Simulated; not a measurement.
# SnPd: properties at the relaxed cell, part 2 of 3

Aim: for SnPd, relax it again with other functionals.

DFT PBE, scalar-relativistic, plane waves, PAW. The steps go on from the part before. Steps at another level of theory say so in their titles or inputs.

## (3) Changing settings: xc_grid 4, scf.algorithm density_mixing

input.yaml reads:

```yaml
crystal:
  lattice:
    - [6.1287556669, 0.0, 0.0]
    - [0.0, 3.9286841483, 0.0]
    - [0.0, 0.0, 6.3001846727]
  atoms:
    - { symbol: Sn, position: [0.8109771787, 0.75, 0.5957018158] }
    - { symbol: Sn, position: [0.1890228213, 0.25, 0.4042981842] }
    - { symbol: Sn, position: [0.6890228213, 0.25, 0.0957018158] }
    - { symbol: Sn, position: [0.3109771787, 0.75, 0.9042981842] }
    - { symbol: Pd, position: [0.9882975938, 0.75, 0.1860202439] }
    - { symbol: Pd, position: [0.0117024062, 0.25, 0.8139797561] }
    - { symbol: Pd, position: [0.5117024062, 0.25, 0.6860202439] }
    - { symbol: Pd, position: [0.4882975938, 0.75, 0.3139797561] }
basis:
  ecutwfc: 420
  xc_grid: 4
kpoints:
  mp_grid: { grid: [6, 10, 6] }
hamiltonian:
  xc: pbesol
scf:
  occupations: { method: gaussian, width: 0.1 }
  algorithm: density_mixing
output:
  forces: true
  eigenvalues: true
  stress: true
```

Command:

```sh
$ dft run input.yaml --threads 2 --pin off --max-ram 5120MiB --backend cpu --events-out ev --progress --plain --runs-dir out
```

Log, cut to the lines that bear on the results:

```text
Warning: RAYON_NUM_THREADS=2 ignored (pool sized by the plan → 2); use --threads N
[...]
Pseudopotentials: kind: paw
Pseudopotential: Sn, paw, valence charge 14, recommended cutoff 420 eV (normal), Sn.paw
Pseudopotential: Pd, paw, valence charge 18, recommended cutoff 420 eV (normal), Pd.paw
Functional definition: PBEsol
[...]
Crystal: 8 atoms, lattice volume = 151.696 Å³
[...]
  atom   5  Pd    -0.00015768     0.00000000    -0.00145499
  atom   6  Pd     0.00015768     0.00000000     0.00145499
  atom   7  Pd     0.00015768     0.00000000    -0.00145499
  atom   8  Pd    -0.00015768     0.00000000     0.00145499
[...]
--- Stress (GPa, compression-positive) ---
        0.003223       0.000000       0.000000
        0.000000       0.040976       0.000000
        0.000000       0.000000       0.015785
  P = ⅓ Tr σ = 0.0200 GPa (0.200 kbar)
--- Band table (eV; the first three rows and the last of 96) ---
[...]
```

Wall time 37 s (2 threads of Arm Neoverse V1, shared host); peak memory 1.1 GiB.

| run | ending | energy change | pressure (GPa) | gap (eV) | force (eV/Å) | cycles | time |
| --- | --- | --- | --- | --- | --- | --- | --- |
| step 2 | converged | 0 | 0.0 | 0.00 | 0.00 | - | 5.3 min |
| variant | converged | 0.0 meV/atom | 0.0 | 0.00 | 0.00 | 7 | 37 s |

Changing the numerical grids and solver hardly moves the energy: 0.0 meV/atom.

## (4) The cell under PBE+D3(BJ)

input.yaml reads:

```yaml
crystal:
  lattice:
    - [6.2184193289, 0.0, 0.0]
    - [0.0, 3.9897834797, 0.0]
    - [0.0, 0.0, 6.4377476097]
  atoms:
    - { symbol: Sn, position: [0.8091861401, 0.75, 0.5947658918] }
    - { symbol: Sn, position: [0.1908138599, 0.25, 0.4052341082] }
    - { symbol: Sn, position: [0.6908138599, 0.25, 0.0947658918] }
    - { symbol: Sn, position: [0.3091861401, 0.75, 0.9052341082] }
    - { symbol: Pd, position: [0.9895245674, 0.75, 0.1882869882] }
    - { symbol: Pd, position: [0.0104754326, 0.25, 0.8117130118] }
    - { symbol: Pd, position: [0.5104754326, 0.25, 0.6882869882] }
    - { symbol: Pd, position: [0.4895245674, 0.75, 0.3117130118] }
basis:
  ecutwfc: 420
kpoints:
  mp_grid: { grid: [6, 10, 6] }
hamiltonian:
  xc: pbe
  dispersion: d3bj
scf:
  occupations: { method: gaussian, width: 0.1 }
output:
  forces: true
  stress: true
  eigenvalues: true
relax:
  adjacent_minimum: "off"
  f_tol: 0.005
  max_steps: 50
  cell: { stress_tol: 0.05 }
```

Command:

```sh
$ dft run input.yaml --threads 2 --pin off --max-ram 5120MiB --backend cpu --events-out ev --progress --plain --runs-dir out
```

Log:

```text
Warning: RAYON_NUM_THREADS=2 ignored (pool sized by the plan → 2); use --threads N
[... 4 set-up lines as earlier in the session ...]
Functional definition: PBE
  parameter kappa = 0.804
  parameter beta = 0.06672455060314922
  exchange = pbe_x(kappa = kappa, mu = beta*pi^2/3)
  correlation = pbe_c(beta = beta)
Crystal: 8 atoms, lattice volume = 159.721 Å³
Basis set: ecut = 420 eV, 3141 PW (Γ), exchange–correlation on 90×54×90 points (8 copies of the dense FFT grid, shifted against one another)
Bands: 77, of which v1, the nominal top of the filled ones, is band 64 counted from 1 (63 counted from 0)
[... 2 set-up lines as earlier in the session ...]
k-points: 96 of 360
[... 7 set-up lines as earlier in the session ...]
Functional: x = pbe(κ = 0.804, μ = 0.2195149727645171), c = pbe(β = 0.06672455060314922)
SCF iter   1: F=—  HF=-51996.500046 eV  |F-HF|=—  |Δ(HF+E_count)|=         —  Δρ=1.85e-3  dr2=2.62e-3  ethr=1.77e-3  ⟨swp⟩=6.0  Hψ=29313  notcnv=0  defer=167
preconditioner: auto → Kerker (q_TF=auto, 2.629 Å⁻¹)  [metal: Δε(μ)=0.025 eV  Ē_g=15.190 eV  σ=0.100 eV  W_gap=0.14  n_scr=46 (ndim 8)  ℏωp=28.8 eV  f_vac=0.000  D(μ)=2.23/eV (n_scr^D=10)]
SCF iter   2: F=—  HF=-51996.501756 eV  |F-HF|=—  |Δ(HF+E_count)|=   1.71e-3  Δρ=1.08e-3  dr2=1.02e-3  ethr=2.05e-6  ⟨swp⟩=2.8  Hψ=15722  notcnv=0  defer=176
SCF iter   3: F=—  HF=-51996.502271 eV  |F-HF|=—  |Δ(HF+E_count)|=   5.15e-4  Δρ=1.85e-4  dr2=4.46e-5  ethr=7.94e-7  ⟨swp⟩=2.0  Hψ=9507  notcnv=0  defer=176
SCF iter   4: F=—  HF=-51996.502263 eV  |F-HF|=—  |Δ(HF+E_count)|=   7.94e-6  Δρ=7.28e-5  dr2=8.67e-6  ethr=3.49e-8  ⟨swp⟩=2.1  Hψ=11194  notcnv=0  defer=176
SCF iter   5: F=—  HF=-51996.502263 eV  |F-HF|=—  |Δ(HF+E_count)|=  6.18e-10  Δρ=1.84e-5  dr2=6.62e-7  ethr=6.77e-9  ⟨swp⟩=2.0  Hψ=9462  notcnv=0  defer=176
SCF iter   6: F=-51996.502263 eV  HF=-51996.502263 eV  |F-HF|=6.76e-9  |Δ(HF+E_count)|=   3.01e-8  Δρ=5.02e-6  dr2=4.53e-8  ethr=7.81e-11  ⟨swp⟩=10.9  Hψ=33416  notcnv=0
SCF 1 converged in 6 iterations: F = -51996.502263 eV  dr2 = 4.53e-8
relax step   1: F+E_penalty+E_count = -51996.50226303 eV  Δ(F+E_penalty+E_count) = +0.000e0 eV  max|allowed force component| = 9.419e-3 eV/Å  Δτ_max = 0.0000 Å  P = -4.250 GPa  Ω = 159.721 Å³  (6 SCF iters, dr2 threshold 1.00e-7 eV, accepted)
Crystal: 8 atoms, lattice volume = 141.835 Å³
Basis set: ecut = 420 eV, 2779 PW (Γ), exchange–correlation on 90×54×90 points (8 copies of the dense FFT grid, shifted against one another)
[... 2 set-up lines as earlier in the session ...]
iter 1 solved again at ethr=7.97e-4 eV; its pass at ethr=3.10e-3 eV (dr2=1.02e0 eV) is discarded
SCF iter   1: F=—  HF=-51996.458311 eV  |F-HF|=—  |Δ(HF+E_count)|=         —  Δρ=2.24e-2  dr2=1.03e0  ethr=7.97e-4  ⟨swp⟩=2.1  Hψ=35665  notcnv=0
preconditioner: auto → Kerker (q_TF=auto, 2.682 Å⁻¹)  [metal: Δε(μ)=0.042 eV  Ē_g=15.905 eV  σ=0.100 eV  W_gap=0.23  n_scr=46 (ndim 8)  ℏωp=30.5 eV  f_vac=0.000  D(μ)=2.41/eV (n_scr^D=10)]
SCF iter   2: F=—  HF=-51996.299946 eV  |F-HF|=—  |Δ(HF+E_count)|=   1.58e-1  Δρ=1.17e-2  dr2=3.04e-1  ethr=7.97e-4  ⟨swp⟩=2.0  Hψ=8612  notcnv=0
SCF iter   3: F=—  HF=-51996.236066 eV  |F-HF|=—  |Δ(HF+E_count)|=   6.39e-2  Δρ=2.19e-3  dr2=1.18e-2  ethr=2.38e-4  ⟨swp⟩=2.0  Hψ=10700  notcnv=0
SCF iter   4: F=—  HF=-51996.233689 eV  |F-HF|=—  |Δ(HF+E_count)|=   2.38e-3  Δρ=5.95e-4  dr2=9.10e-4  ethr=9.23e-6  ⟨swp⟩=1.6  Hψ=8783  notcnv=0  defer=2
SCF iter   5: F=—  HF=-51996.233481 eV  |F-HF|=—  |Δ(HF+E_count)|=   2.08e-4  Δρ=2.24e-4  dr2=1.04e-4  ethr=7.11e-7  ⟨swp⟩=2.0  Hψ=9461  notcnv=0  defer=2
SCF iter   6: F=—  HF=-51996.233461 eV  |F-HF|=—  |Δ(HF+E_count)|=   1.99e-5  Δρ=7.13e-5  dr2=4.65e-6  ethr=8.12e-8  ⟨swp⟩=2.0  Hψ=9516  notcnv=0  defer=2
SCF iter   7: F=-51996.233461 eV  HF=-51996.233461 eV  |F-HF|=4.19e-8  |Δ(HF+E_count)|=   2.33e-7  Δρ=2.23e-5  dr2=7.56e-7  ethr=6.25e-10  ⟨swp⟩=9.9  Hψ=35767  notcnv=0
SCF 2 converged in 7 iterations: F = -51996.233461 eV  dr2 = 7.56e-7
relax step   2: F+E_penalty+E_count = -51996.23346092 eV  Δ(F+E_penalty+E_count) = +2.688e-1 eV  max|allowed force component| = 2.102e-1 eV/Å  Δτ_max = 0.0876 Å  P = +10.337 GPa  Ω = 141.835 Å³  energy of the carried Pulay correction = +8.871e-3 eV  (7 SCF iters, dr2 threshold 8.00e-7 eV, rejected (line search))
Crystal: 8 atoms, lattice volume = 154.160 Å³
Basis set: ecut = 420 eV, 3025 PW (Γ), exchange–correlation on 90×54×90 points (8 copies of the dense FFT grid, shifted against one another)
iter 1 solved again at ethr=4.29e-4 eV; its pass at ethr=3.10e-3 eV (dr2=5.50e-1 eV) is discarded
SCF iter   1: F=—  HF=-51996.717896 eV  |F-HF|=—  |Δ(HF+E_count)|=         —  Δρ=1.54e-2  dr2=5.51e-1  ethr=4.29e-4  ⟨swp⟩=1.9  Hψ=36396  notcnv=0
preconditioner: auto → Kerker (q_TF=auto, 2.645 Å⁻¹)  [metal: Δε(μ)=0.041 eV  Ē_g=15.395 eV  σ=0.100 eV  W_gap=0.23  n_scr=46 (ndim 8)  ℏωp=29.3 eV  f_vac=0.000  D(μ)=1.83/eV (n_scr^D=8)]
SCF iter   2: F=—  HF=-51996.632771 eV  |F-HF|=—  |Δ(HF+E_count)|=   8.51e-2  Δρ=8.29e-3  dr2=1.73e-1  ethr=4.29e-4  ⟨swp⟩=1.7  Hψ=7645  notcnv=0
SCF iter   3: F=—  HF=-51996.595440 eV  |F-HF|=—  |Δ(HF+E_count)|=   3.73e-2  Δρ=1.49e-3  dr2=5.91e-3  ethr=1.35e-4  ⟨swp⟩=2.0  Hψ=10432  notcnv=0
SCF iter   4: F=—  HF=-51996.594398 eV  |F-HF|=—  |Δ(HF+E_count)|=   1.04e-3  Δρ=4.44e-4  dr2=5.46e-4  ethr=4.62e-6  ⟨swp⟩=1.7  Hψ=8791  notcnv=0  defer=2
SCF iter   5: F=—  HF=-51996.594279 eV  |F-HF|=—  |Δ(HF+E_count)|=   1.19e-4  Δρ=1.65e-4  dr2=6.63e-5  ethr=4.27e-7  ⟨swp⟩=2.0  Hψ=9620  notcnv=0  defer=2
SCF iter   6: F=—  HF=-51996.594269 eV  |F-HF|=—  |Δ(HF+E_count)|=   9.89e-6  Δρ=5.38e-5  dr2=3.49e-6  ethr=5.18e-8  ⟨swp⟩=2.0  Hψ=9470  notcnv=0  defer=2
SCF iter   7: F=—  HF=-51996.594272 eV  |F-HF|=—  |Δ(HF+E_count)|=   2.24e-6  Δρ=1.63e-5  dr2=4.34e-7  ethr=2.72e-9  ⟨swp⟩=2.6  Hψ=12038  notcnv=0  defer=2
SCF iter   8: F=—  HF=-51996.594272 eV  |F-HF|=—  |Δ(HF+E_count)|=   8.80e-8  Δρ=5.36e-6  dr2=3.65e-8  ethr=3.39e-10  ⟨swp⟩=2.0  Hψ=11507  notcnv=0  defer=2
SCF iter   9: F=—  HF=-51996.594272 eV  |F-HF|=—  |Δ(HF+E_count)|=  4.00e-10  Δρ=1.73e-6  dr2=5.25e-9  ethr=2.85e-11  ⟨swp⟩=2.0  Hψ=11539  notcnv=0  defer=2
SCF iter  10: F=—  HF=-51996.594272 eV  |F-HF|=—  |Δ(HF+E_count)|=  6.69e-10  Δρ=4.29e-7  dr2=2.67e-10  ethr=4.10e-12  ⟨swp⟩=2.0  Hψ=11477  notcnv=0  defer=2
SCF iter  11: F=-51996.594272 eV  HF=-51996.594272 eV  |F-HF|=0.00e0  |Δ(HF+E_count)|=  5.82e-11  Δρ=1.44e-7  dr2=2.55e-11  ethr=1.00e-12  ⟨swp⟩=8.4  Hψ=29520  notcnv=0
SCF 3 converged in 11 iterations: F = -51996.594272 eV  dr2 = 2.55e-11
relax step   3: F+E_penalty+E_count = -51996.59427180 eV  Δ(F+E_penalty+E_count) = -9.201e-2 eV  max|allowed force component| = 9.840e-3 eV/Å  Δτ_max = 0.0208 Å  P = -0.759 GPa  Ω = 154.160 Å³  energy of the carried Pulay correction = +2.650e-3 eV  (11 SCF iters, accepted)
[... 12 lines left out ...]
relax step   4: F+E_penalty+E_count = -51996.59778671 eV  Δ(F+E_penalty+E_count) = -3.515e-3 eV  max|allowed force component| = 1.193e-2 eV/Å  Δτ_max = 0.0052 Å  P = +0.113 GPa  Ω = 152.928 Å³  energy of the carried Pulay correction = +3.250e-3 eV  (6 SCF iters, dr2 threshold 8.00e-7 eV, accepted)
[... 11 lines left out ...]
relax step   5: F+E_penalty+E_count = -51996.59790844 eV  Δ(F+E_penalty+E_count) = -1.217e-4 eV  max|allowed force component| = 6.216e-3 eV/Å  Δτ_max = 0.0074 Å  P = -0.022 GPa  Ω = 153.018 Å³  energy of the carried Pulay correction = +3.206e-3 eV  (6 SCF iters, dr2 threshold 7.08e-8 eV, accepted)
[... 9 lines left out ...]
relax step   6: F+E_penalty+E_count = -51996.59797085 eV  Δ(F+E_penalty+E_count) = -6.241e-5 eV  max|allowed force component| = 1.350e-3 eV/Å  Δτ_max = 0.0025 Å  P = +0.002 GPa  Ω = 153.018 Å³  energy of the carried Pulay correction = +3.206e-3 eV  (6 SCF iters, dr2 threshold 2.42e-9 eV, accepted)
[... 1 set-up line as earlier in the session ...]
iter 1 solved again at ethr=2.22e-8 eV; its pass at ethr=3.10e-3 eV (dr2=2.84e-5 eV) is discarded
SCF iter   1: F=—  HF=-51996.594455 eV  |F-HF|=—  |Δ(HF+E_count)|=         —  Δρ=9.55e-5  dr2=2.47e-6  ethr=2.22e-8  ⟨swp⟩=3.9  Hψ=50747  notcnv=0
SCF iter   2: F=—  HF=-51996.594455 eV  |F-HF|=—  |Δ(HF+E_count)|=   5.48e-7  Δρ=4.81e-5  dr2=5.91e-7  ethr=1.93e-9  ⟨swp⟩=2.0  Hψ=13116  notcnv=0
SCF iter   3: F=—  HF=-51996.594455 eV  |F-HF|=—  |Δ(HF+E_count)|=   6.90e-7  Δρ=9.82e-6  dr2=3.90e-8  ethr=4.62e-10  ⟨swp⟩=3.0  Hψ=13696  notcnv=0
SCF iter   4: F=—  HF=-51996.594455 eV  |F-HF|=—  |Δ(HF+E_count)|=   3.19e-8  Δρ=8.29e-7  dr2=8.37e-10  ethr=3.05e-11  ⟨swp⟩=2.0  Hψ=10067  notcnv=0
iter 5 did not close the SCF: its close was put off for the readings that it lacked (scf_convergence_deferred on its scf_iter line)
SCF iter   5: F=-51996.594455 eV  HF=-51996.594455 eV  |F-HF|=0.00e0  |Δ(HF+E_count)|=  1.67e-10  Δρ=1.51e-7  dr2=5.40e-11  ethr=1.00e-12  ⟨swp⟩=2.7  Hψ=11973  notcnv=0
SCF iter   6: F=-51996.594455 eV  HF=-51996.594455 eV  |F-HF|=1.46e-11  |Δ(HF+E_count)|=  1.46e-11  Δρ=6.77e-8  dr2=9.66e-12  ethr=1.00e-12  ⟨swp⟩=3.4  Hψ=24745  notcnv=0
SCF 7 converged in 6 iterations: F = -51996.594455 eV  dr2 = 9.66e-12
relax step   7: F+E_penalty+E_count = -51996.59445541 eV  Δ(F+E_penalty+E_count) = +3.515e-3 eV  max|allowed force component| = 1.505e-3 eV/Å  Δτ_max = 0.0000 Å  P = +0.018 GPa  Ω = 153.018 Å³  stress off target by 2.26e-2 GPa  SCF on the basis re-selected at this cell (its energy is not comparable with the rows above)  (6 SCF iters)
basis re-selected at this cell: Δ(F+E_penalty+E_count) = +3.515e-3 eV, ΔP = +0.016 GPa vs the last step (what re-selecting the basis moved, of the pressure what is left beyond the Pulay correction that the steps carried, after the strain that the cell walked since its last selection, with what the two solves' SCF thresholds leave and, on support functions, any second-order correction that the steps lacked; it is no measure of the basis error at this ecutwfc). This SCF's stress stands 2.26e-2 GPa from its target on what of the cell is left free (relax.cell.stress_tol is 5.00e-2 GPa) and its largest allowed force component is 1.51e-3 eV/Å (relax.f_tol is 5.00e-3 eV/Å): within both
SCF converged after 6 iterations
Free energy (F): -51996.594455 eV
Harris-Foulkes:  -51996.594455 eV  (|F-HF|=1.46e-11)
Internal energy: -51996.584931 eV  (E = F + TS)
E sigma→0 (E₀):  -51996.589693 eV
Entropy (-TS):   -0.009525 eV (-1.191 meV/atom)
Fermi energy:    15.904818 eV
--- Per-component energies (eV) ---
  E_band       = -948.243960
  E_kinetic    = 2814.130004
  E_local      = -11514.249183  (includes V_loc(G=0)·N_el)
  E_nonlocal   = 740.834474
  E_hartree    = 5501.945797
  E_xc         = -2207.929498
  E_vxc        = -1235.856882  (∫ρ·V_xc dr)
  E_paw        = -31557.678636  (= ΣΔE_a)
  E_vpaw       = -2756.994958  (= ΣTr[D̂ρ^β])
  E_aug_tail   = 0.000780  (compensation charges beyond the density's cutoff)
  E_ewald      = -15769.369268
  E_disp       = -4.269401  (pairwise vdW)
  E_smearing   = -0.009525  (= −TS)
  E_closure    = -0.000000  (closes the sum)
  Σ components = -51996.594455   (vs F -51996.594455, Δ=0.00e0)
--- Forces (eV/Å), atoms counted from 1 ---
  atom   1  Sn    -0.00018682     0.00000000    -0.00093695
  atom   2  Sn     0.00018682     0.00000000     0.00093695
  atom   3  Sn     0.00018682    -0.00000000    -0.00093695
  atom   4  Sn    -0.00018682     0.00000000     0.00093695
  atom   5  Pd    -0.00055885     0.00000000    -0.00150540
  atom   6  Pd     0.00055885     0.00000000     0.00150540
  atom   7  Pd     0.00055885     0.00000000    -0.00150540
  atom   8  Pd    -0.00055885     0.00000000     0.00150540
  max |Σ_I F_I| component: 5.20e-18 eV/Å
--- Stress (GPa, compression-positive) ---
        0.014451       0.000000       0.000000
        0.000000       0.022573       0.000000
        0.000000       0.000000       0.017416
  P = ⅓ Tr σ = 0.0181 GPa (0.181 kbar)
--- Band table (eV; the first three rows and the last of 96) ---
  k-point 0: bands = ["-69.0343", "-69.0320", "-69.0301", "-69.0278", "-34.8136", "-34.8112", "-34.8049", "-34.8014", "-34.7972", "-34.7798", "-34.7778", "-34.7762", "-34.7758", "-34.7531", "-34.7489", "-34.7433", "-5.7318", "-5.7125", "-5.7026", "-5.7010", "-5.6926", "-5.6685", "-5.6597", "-5.6532", "-5.6413", "-5.6397", "-5.6396", "-5.6315", "-5.6300", "-5.6221", "-5.6195", "-5.6053", "-5.5960", "-5.5923", "-5.5861", "-5.5812", "4.9352", "7.7482", "8.0235", "8.6369", "10.3534", "10.3723", "11.1275", "11.3284", "11.3492", "11.6432", "11.8553", "12.0193", "12.0316", "12.1346", "12.3153", "12.4902", "12.5894", "12.8039", "13.1432", "13.1444", "13.2561", "13.2608", "13.3326", "13.3919", "14.2663", "14.6435", "14.8359", "15.0582", "16.5579", "16.6588", "19.4839", "19.7095", "19.8584", "19.9155", "20.7652", "21.1658", "21.5252", "21.6466", "22.5569", "22.5788", "23.4829"]
  k-point 1: bands = ["-69.0342", "-69.0323", "-69.0298", "-69.0279", "-34.8134", "-34.8114", "-34.8047", "-34.8017", "-34.7964", "-34.7819", "-34.7795", "-34.7764", "-34.7717", "-34.7547", "-34.7479", "-34.7435", "-5.7302", "-5.7134", "-5.7021", "-5.7000", "-5.6911", "-5.6651", "-5.6616", "-5.6548", "-5.6437", "-5.6388", "-5.6382", "-5.6317", "-5.6281", "-5.6253", "-5.6160", "-5.6083", "-5.6007", "-5.5908", "-5.5855", "-5.5812", "5.0446", "7.2513", "8.3311", "8.6421", "9.9819", "10.9907", "11.1215", "11.3633", "11.3899", "11.6624", "11.7658", "11.9788", "12.0629", "12.0945", "12.2501", "12.4160", "12.6362", "12.8471", "13.0500", "13.1292", "13.1293", "13.1426", "13.1881", "13.6517", "14.2425", "14.6000", "14.6801", "15.3914", "16.8738", "17.0813", "18.8917", "19.6588", "19.7976", "20.1182", "20.3076", "21.3581", "21.5173", "21.7406", "22.4761", "22.5430", "23.5006"]
  k-point 2: bands = ["-69.0339", "-69.0328", "-69.0292", "-69.0282", "-34.8130", "-34.8119", "-34.8041", "-34.8024", "-34.7940", "-34.7865", "-34.7788", "-34.7770", "-34.7668", "-34.7580", "-34.7465", "-34.7442", "-5.7258", "-5.7161", "-5.7008", "-5.6990", "-5.6857", "-5.6672", "-5.6569", "-5.6561", "-5.6487", "-5.6371", "-5.6337", "-5.6336", "-5.6306", "-5.6255", "-5.6162", "-5.6085", "-5.6072", "-5.5923", "-5.5841", "-5.5815", "5.3672", "6.5446", "8.5627", "8.6519", "10.0359", "10.9940", "11.3565", "11.4499", "11.4518", "11.4848", "11.7938", "11.7940", "12.1108", "12.1295", "12.1691", "12.4259", "12.6880", "12.8713", "12.9302", "12.9593", "13.0140", "13.0823", "13.0857", "13.8886", "14.1299", "14.5119", "14.9483", "16.1314", "17.2175", "17.5604", "17.9919", "19.0868", "19.6192", "20.0292", "20.8692", "21.4708", "21.7002", "21.9415", "22.1329", "22.6447", "23.2277"]
  k-point 95: bands = ["-69.0310", "-69.0310", "-69.0310", "-69.0310", "-34.8080", "-34.8080", "-34.8080", "-34.8080", "-34.7864", "-34.7864", "-34.7864", "-34.7864", "-34.7536", "-34.7536", "-34.7536", "-34.7536", "-5.7091", "-5.7091", "-5.7091", "-5.7091", "-5.6684", "-5.6684", "-5.6684", "-5.6684", "-5.6321", "-5.6321", "-5.6321", "-5.6321", "-5.6104", "-5.6104", "-5.6104", "-5.6104", "-5.5851", "-5.5851", "-5.5851", "-5.5851", "7.9182", "7.9182", "7.9182", "7.9182", "10.5195", "10.5195", "10.5195", "10.5195", "11.8362", "11.8362", "11.8362", "11.8362", "12.2987", "12.2987", "12.2987", "12.2987", "12.8860", "12.8860", "12.8860", "12.8860", "13.1348", "13.1348", "13.1348", "13.1348", "13.5807", "13.5807", "13.5807", "13.5807", "18.7540", "18.7540", "18.7540", "18.7540", "19.1259", "19.1259", "19.1259", "19.1259", "21.1320", "21.1320", "21.1320", "21.1320", "22.5828"]
--- Relaxed structure (6 steps of the walk, 5 accepted, 1 SCFs on fresh bases) ---
  F+E_penalty+E_count = -51996.59445541 eV   max|allowed force component| = 1.505e-3 eV/Å   (the final SCF, on the basis selected at the relaxed cell)
  cell:  # Å, volume = 153.0179 Å³
    - [6.155764391059339, 0.0, 0.0]
    - [0.0, 3.9514851643116726, 0.0]
    - [0.0, 0.0, 6.290713572771017]
  atoms:
    - { symbol: Sn, position: [0.8128339891330811, 0.75, 0.5968042504080516] }
    - { symbol: Sn, position: [0.1871660108669188, 0.25, 0.40319574959194837] }
    - { symbol: Sn, position: [0.6871660108669189, 0.25, 0.09680425040805163] }
    - { symbol: Sn, position: [0.3128339891330812, 0.75, 0.9031957495919486] }
    - { symbol: Pd, position: [0.9870765796904899, 0.75, 0.18480534687193226] }
    - { symbol: Pd, position: [0.012923420309510242, 0.25, 0.8151946531280677] }
    - { symbol: Pd, position: [0.5129234203095101, 0.25, 0.6848053468719322] }
    - { symbol: Pd, position: [0.48707657969048973, 0.75, 0.3151946531280677] }
```

Run time: 5.2 min. Hardware: 2 threads of Arm Neoverse V1, shared host; peak memory 1 GiB.

Relaxation path:

| step | energy from step 1 (eV/cell) | largest force component (eV/Å) | pressure (GPa) | volume (Å³) |
| --- | --- | --- | --- | --- |
| 1 | 0.0000 | 0.0094 | -4.25 | 159.72 |
| 2 | 0.2688 | 0.2102 | 10.34 | 141.84 |
| 3 | -0.0920 | 0.0098 | -0.76 | 154.16 |
| 4 | -0.0955 | 0.0119 | 0.11 | 152.93 |
| 5 | -0.0956 | 0.0062 | -0.02 | 153.02 |
| 6 | -0.0957 | 0.0014 | 0.00 | 153.02 |
| 7 | -0.0922 | 0.0015 | 0.02 | 153.02 |

Step 1 is the start. Step 7 repeats the geometry before it on a plane-wave basis chosen anew for that cell, so its energy need not be comparable with the rows above. Step 2 was tried and not accepted.

|  | before | after | change |
| --- | --- | --- | --- |
| a (Å) | 6.218 | 6.156 | -1.0 % |
| b (Å) | 3.990 | 3.951 | -1.0 % |
| c (Å) | 6.438 | 6.291 | -2.3 % |
| volume (Å³/atom) | 19.97 | 19.13 | -4.2 % |
| shortest distance (Å) | 2.697 | 2.676 | -0.8 % |
| space group (0.01 Å) | Pnma | Pnma | same |

Forces and stress were held to the start's 8 operations: a distortion of lower symmetry was not tested.

(Part 2 of 3 ends here.)
